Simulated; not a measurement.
# C₃H₇BO: a spread of methods and bases, part 2 of 2

Gaussian basis; the settings change from run to run. The steps go on from the part before.

## Step 7: BHLYP/cc-pVDZ

Set apart from the defaults: a grid of angular degree 11, D3(BJ) dispersion, relativity set to scalar.

in.yaml reads:

```yaml
crystal:
  periodic: [false, false, false]
  atoms:
    - {symbol: B, position_ang: [-0.616601, 0.406727, 1.052452]}
    - {symbol: C, position_ang: [0.430830, 0.461468, -0.100851]}
    - {symbol: C, position_ang: [0.427162, -1.031374, 0.261161]}
    - {symbol: C, position_ang: [-0.077729, 0.759044, -1.456669]}
    - {symbol: O, position_ang: [-0.694574, -0.007578, -2.150489]}
    - {symbol: H, position_ang: [-0.251340, 0.588500, 2.174480]}
    - {symbol: H, position_ang: [-1.768170, 0.248704, 0.782922]}
    - {symbol: H, position_ang: [1.360666, 0.975276, 0.128559]}
    - {symbol: H, position_ang: [1.379795, -1.361763, 0.665020]}
    - {symbol: H, position_ang: [-0.322698, -1.269107, 1.074537]}
    - {symbol: H, position_ang: [0.077889, -1.615975, -0.588579]}
    - {symbol: H, position_ang: [0.131769, 1.790982, -1.808442]}
basis:
  gaussian: {orbitals: cc-pVDZ, final_grid: {core_spheres: 5, valence_spheres: 4, degree: 11}}
hamiltonian: {xc: {name: BHLYP}, dispersion: d3bj, pseudopotentials: {relativity: scalar}}
```

Started as:

```bash
> dft run in.yaml --threads 4 --pin off --events-out ev --progress --plain --max-ram 10444MiB
```

What it wrote:

```text
Functional definition: BHLYP
  name "BHLYP"
  cite "Becke, J. Chem. Phys. 98, 1372 (1993) doi:10.1063/1.464304"
  cite "Becke, Phys. Rev. A 38, 3098 (1988) doi:10.1103/PhysRevA.38.3098"
  cite "Lee, Yang & Parr, Phys. Rev. B 37, 785 (1988) doi:10.1103/PhysRevB.37.785"
  parameter a = 0.5
  exchange = (1 - a)*b88_x + a*exact_x
  correlation = lyp_c
1353 factors; their error is unknown
mean field evaluation 1: about -5942.7016 eV, gradient 4.4e1 eV
mean field evaluation 2: about -5942.5358 eV, gradient 4.8e1 eV
mean field evaluation 4: about -5946.8623 eV, gradient 3.0e0 eV
mean field evaluation 8: about -5946.8832 eV, gradient 7.0e-2 eV
mean field evaluation 16: about -5946.8873 eV, gradient 1.2e-4 eV
mean field -5946.88731531 eV, -218.5440778925 hartree, gradient 4.5e-5 eV, S^2 0.000000; 0 other end points of the search recorded, 0 dependent functions left out
reference -5946.88740086 eV, -218.5440810365 hartree; 19, 19 occupied and 86, 86 virtual orbitals, 1353 factors
Total energy: -5947.19559350 eV, -218.5554069072 hartree
Relativity: scalar
```

It took 0.6 s on 4 threads of Arm Neoverse V1, shared host.

## Step 8: r2SCANh/aug-cc-pVDZ

This run has atoms shaken by 0.03 Å, a point charge of 2.00 e beside it.

in.yaml reads:

```yaml
crystal:
  periodic: [false, false, false]
  atoms:
    - {symbol: B, position_ang: [-0.638403, 0.444267, 1.100819]}
    - {symbol: C, position_ang: [0.422349, 0.461051, -0.060272]}
    - {symbol: C, position_ang: [0.393650, -1.024794, 0.232267]}
    - {symbol: C, position_ang: [-0.090794, 0.756304, -1.458610]}
    - {symbol: O, position_ang: [-0.727747, -0.016117, -2.163141]}
    - {symbol: H, position_ang: [-0.216354, 0.583418, 2.190345]}
    - {symbol: H, position_ang: [-1.795007, 0.255758, 0.796823]}
    - {symbol: H, position_ang: [1.360223, 0.986700, 0.098465]}
    - {symbol: H, position_ang: [1.384355, -1.338863, 0.694968]}
    - {symbol: H, position_ang: [-0.309682, -1.278920, 1.061289]}
    - {symbol: H, position_ang: [0.096493, -1.581396, -0.557926]}
    - {symbol: H, position_ang: [0.151047, 1.809187, -1.844102]}
basis:
  gaussian: {orbitals: aug-cc-pVDZ, point_charges: [{charge: 2.00, position_ang: [5.634, -0.441, 0.821]}]}
hamiltonian: {xc: {name: r2SCANh}}
output: {forces: true}
```

The command is unchanged.

What it wrote, cut to the lines that bear on the results:

```text
Functional definition: r2SCANh
  name "r2SCANh"
  cite "Bursch, Neugebauer, Ehlert & Grimme, J. Chem. Phys. 156, 134105 (2022) doi:10.1063/5.0086040"
  cite "Furness, Kaplan, Ning, Perdew & Sun, J. Phys. Chem. Lett. 11, 8208 (2020) doi:10.1021/acs.jpclett.0c02405"
  cite "Furness, Kaplan, Ning, Perdew & Sun, J. Phys. Chem. Lett. 11, 9248 (2020) doi:10.1021/acs.jpclett.0c03077"
  parent r2scan
[...]
1512 factors; their error is unknown
[...]
mean field -5943.97325489 eV, -218.4369881474 hartree, gradient 1.8e-5 eV, S^2 0.000000; 3 other end points of the search recorded, 0 dependent functions left out
[...]
reference -5943.97329315 eV, -218.4369895536 hartree; 19, 19 occupied and 159, 159 virtual orbitals, 1512 factors
Total energy: -5943.97329315 eV, -218.4369895536 hartree
Atom 0 at    -0.638403     0.444267     1.100819 Å, force    -0.337798     0.026540    -0.789012 eV/Å
[...]
Atom 2 at     0.393650    -1.024794     0.232267 Å, force     2.698116     1.100935     3.738990 eV/Å
Atom 3 at    -0.090794     0.756304    -1.458610 Å, force    -0.378876     0.292478    -0.758524 eV/Å
Atom 4 at    -0.727747    -0.016117    -2.163141 Å, force     0.888794     0.727958     1.131501 eV/Å
Atom 5 at    -0.216354     0.583418     2.190345 Å, force     0.034815     0.045505     0.586185 eV/Å
Atom 6 at    -1.795007     0.255758     0.796823 Å, force     0.360118     0.132896     0.209002 eV/Å
Atom 7 at     1.360223     0.986700     0.098465 Å, force     0.318478     0.074881     0.261300 eV/Å
Atom 8 at     1.384355    -1.338863     0.694968 Å, force    -0.977374     0.040633    -0.616381 eV/Å
Atom 9 at    -0.309682    -1.278920     1.061289 Å, force    -0.329509    -0.159015     0.204081 eV/Å
Atom 10 at     0.096493    -1.581396    -0.557926 Å, force    -1.019671    -1.958802    -2.859424 eV/Å
Atom 11 at     0.151047     1.809187    -1.844102 Å, force    -0.214723    -0.807675     0.327668 eV/Å
Dipole moment:    -0.126728     0.086920     0.245077 e Å
```

Run time: 9 s. Hardware: 4 threads of Arm Neoverse V1, shared host.

Largest force 4.740 eV/Å, dipole 1.39 D.

## Step 9: CAM-B3LYP/def2-SVPD

This run has D3(BJ) with three-body dispersion.

in.yaml reads:

```yaml
crystal:
  periodic: [false, false, false]
  atoms:
    - {symbol: B, position_ang: [-0.616601, 0.406727, 1.052452]}
    - {symbol: C, position_ang: [0.430830, 0.461468, -0.100851]}
    - {symbol: C, position_ang: [0.427162, -1.031374, 0.261161]}
    - {symbol: C, position_ang: [-0.077729, 0.759044, -1.456669]}
    - {symbol: O, position_ang: [-0.694574, -0.007578, -2.150489]}
    - {symbol: H, position_ang: [-0.251340, 0.588500, 2.174480]}
    - {symbol: H, position_ang: [-1.768170, 0.248704, 0.782922]}
    - {symbol: H, position_ang: [1.360666, 0.975276, 0.128559]}
    - {symbol: H, position_ang: [1.379795, -1.361763, 0.665020]}
    - {symbol: H, position_ang: [-0.322698, -1.269107, 1.074537]}
    - {symbol: H, position_ang: [0.077889, -1.615975, -0.588579]}
    - {symbol: H, position_ang: [0.131769, 1.790982, -1.808442]}
basis:
  gaussian: {orbitals: def2-SVPD}
hamiltonian: {xc: {name: CAM-B3LYP}, dispersion: d3bjatm}
output: {forces: true}
```

Launched as before.

What it wrote, cut to the lines that bear on the results:

```text
Functional definition: CAM-B3LYP
  name "CAM-B3LYP"
  cite "Yanai, Tew & Handy, Chem. Phys. Lett. 393, 51 (2004) doi:10.1016/j.cplett.2004.06.011"
  cite "Iikura, Tsuneda, Yanai & Hirao, J. Chem. Phys. 115, 3540 (2001) doi:10.1063/1.1383587"
  cite "Becke, Phys. Rev. A 38, 3098 (1988) doi:10.1103/PhysRevA.38.3098"
  cite "Lee, Yang & Parr, Phys. Rev. B 37, 785 (1988) doi:10.1103/PhysRevB.37.785"
  cite "Vosko, Wilk & Nusair, Can. J. Phys. 58, 1200 (1980) doi:10.1139/p80-159"
[...]
  # Exact exchange under (alpha + beta erf(omega r))/r, Becke's under what is left of 1/r.
[...]
1299 factors; their error is unknown
551 factors; integrals over basis functions are off by at most 2.0e-5 eV
[...]
mean field -5940.32164541 eV, -218.3027939743 hartree, gradient 2.9e-5 eV, S^2 0.000000; 0 other end points of the search recorded, 0 dependent functions left out
[...]
Atom 2 at     0.427162    -1.031374     0.261161 Å, force    -0.052567    -0.005489     0.042307 eV/Å
Atom 3 at    -0.077729     0.759044    -1.456669 Å, force     0.073991     0.158418     0.077509 eV/Å
Atom 4 at    -0.694574    -0.007578    -2.150489 Å, force    -0.126206    -0.171664    -0.153992 eV/Å
Atom 5 at    -0.251340     0.588500     2.174480 Å, force     0.029579     0.035358     0.137028 eV/Å
Atom 6 at    -1.768170     0.248704     0.782922 Å, force    -0.142262     0.003223    -0.025408 eV/Å
Atom 7 at     1.360666     0.975276     0.128559 Å, force     0.181639     0.105788     0.026462 eV/Å
Atom 8 at     1.379795    -1.361763     0.665020 Å, force     0.208709    -0.087865     0.067475 eV/Å
Atom 9 at    -0.322698    -1.269107     1.074537 Å, force     0.013160    -0.055450    -0.001531 eV/Å
Atom 10 at     0.077889    -1.615975    -0.588579 Å, force    -0.038949    -0.141117    -0.151636 eV/Å
Atom 11 at     0.131769     1.790982    -1.808442 Å, force     0.011124     0.135533    -0.099359 eV/Å
Dipole moment:     0.458667     0.013420     0.370982 e Å
```

It took 2.9 s on 4 threads of Arm Neoverse V1, shared host.

Largest force 0.263 eV/Å, dipole 2.83 D.

## Step 10: PBE-QIDH/def2-TZVPD

Set apart from the defaults: charge +1, multiplicity 2.

in.yaml, as its differences from that of step 9:

```diff
@@ -16,4 +16,5 @@
 basis:
-  gaussian: {orbitals: def2-SVPD}
-hamiltonian: {xc: {name: CAM-B3LYP}, dispersion: d3bjatm}
-output: {forces: true}
+  gaussian: {orbitals: def2-TZVPD}
+total_charge: 1
+magnetization: {spin_polarized: true, initial_magnetization: 1}
+hamiltonian: {xc: {name: PBE-QIDH}}
```

Launched as before.

What it wrote, cut to the lines that bear on the results:

```text
Functional definition: PBE-QIDH
  name "PBE-QIDH"
  cite "Brémond, Sancho-García, Pérez-Jiménez & Adamo, J. Chem. Phys. 141, 031101 (2014) doi:10.1063/1.4890314"
  cite "Perdew, Burke & Ernzerhof, Phys. Rev. Lett. 77, 3865 (1996) doi:10.1103/PhysRevLett.77.3865"
[...]
1710 factors; integrals over basis functions are off by at most 8.6e-4 eV
[...]
mean field -5923.67600820 eV, -217.6910780895 hartree, gradient 9.1e-6 eV, S^2 0.765351; 0 other end points of the search recorded, 0 dependent functions left out
5 core orbitals not correlated: weight in the atoms' cores, before any rotation towards them, 1.000 or more for the frozen orbitals, at most 0.000 for the correlated occupied ones
reference -5923.67602157 eV, -217.6910785809 hartree; 14, 13 occupied and 232, 233 virtual orbitals, 1710 factors
second order -23.83797783 eV of doubles, -0.00000000 eV of singles
Total energy: -5931.62201418 eV, -217.9830884233 hartree
```

It took 11 s on 4 threads of Arm Neoverse V1, shared host; peak memory 0.95 GiB.

⟨S²⟩ 0.765.

## Step 11: All runs side by side

```tsv
level	charge	multiplicity	geometry	functions	energy (eV)	time
RPA/def2-TZVP	0	1	relaxed	197	-5950.306	16 s
SVWN5/pcseg-2	0	1	relaxed	248	-5897.194	2.3 s
MP2/x2c-TZVPPall	0	1	relaxed, point charge	253	-5938.306	3.3 s
SPW92/6-31G*	0	1	relaxed	89	-5894.457	0.45 s
PBE0/cc-pVTZ-DK	1	2	shaken	248	-5928.797	19 s
BHLYP/cc-pVDZ	0	1	relaxed	105	-5947.196	0.6 s
r2SCANh/aug-cc-pVDZ	0	1	shaken, point charge	178	-5943.973	9 s
CAM-B3LYP/def2-SVPD	0	1	relaxed	159	-5940.496	2.9 s
PBE-QIDH/def2-TZVPD	1	2	relaxed	251	-5931.622	11 s
```

## Step 12: Results

What follows sums up all 2 parts.

| quantity | value |
| --- | --- |
| runs | 9 |
| quickest | SPW92/6-31G*, 0.45 s |
| slowest | PBE0/cc-pVTZ-DK, 19 s |
| spread of total energies, same state and geometry | 55.8 eV |
| dipole, same state and geometry | 2.78 to 2.83 D |

What this shows: PBE0/cc-pVTZ-DK took 41 times as long as SPW92/6-31G*. The jobs differ in tasks and options as well as level. The totals spread over 56 eV; they can't be compared across methods or bases. At the PBE0-D4/def2-TZVP geometry and in the same state, the sound runs without point charges leave forces up to 0.80 eV/Å (SVWN5/pcseg-2).
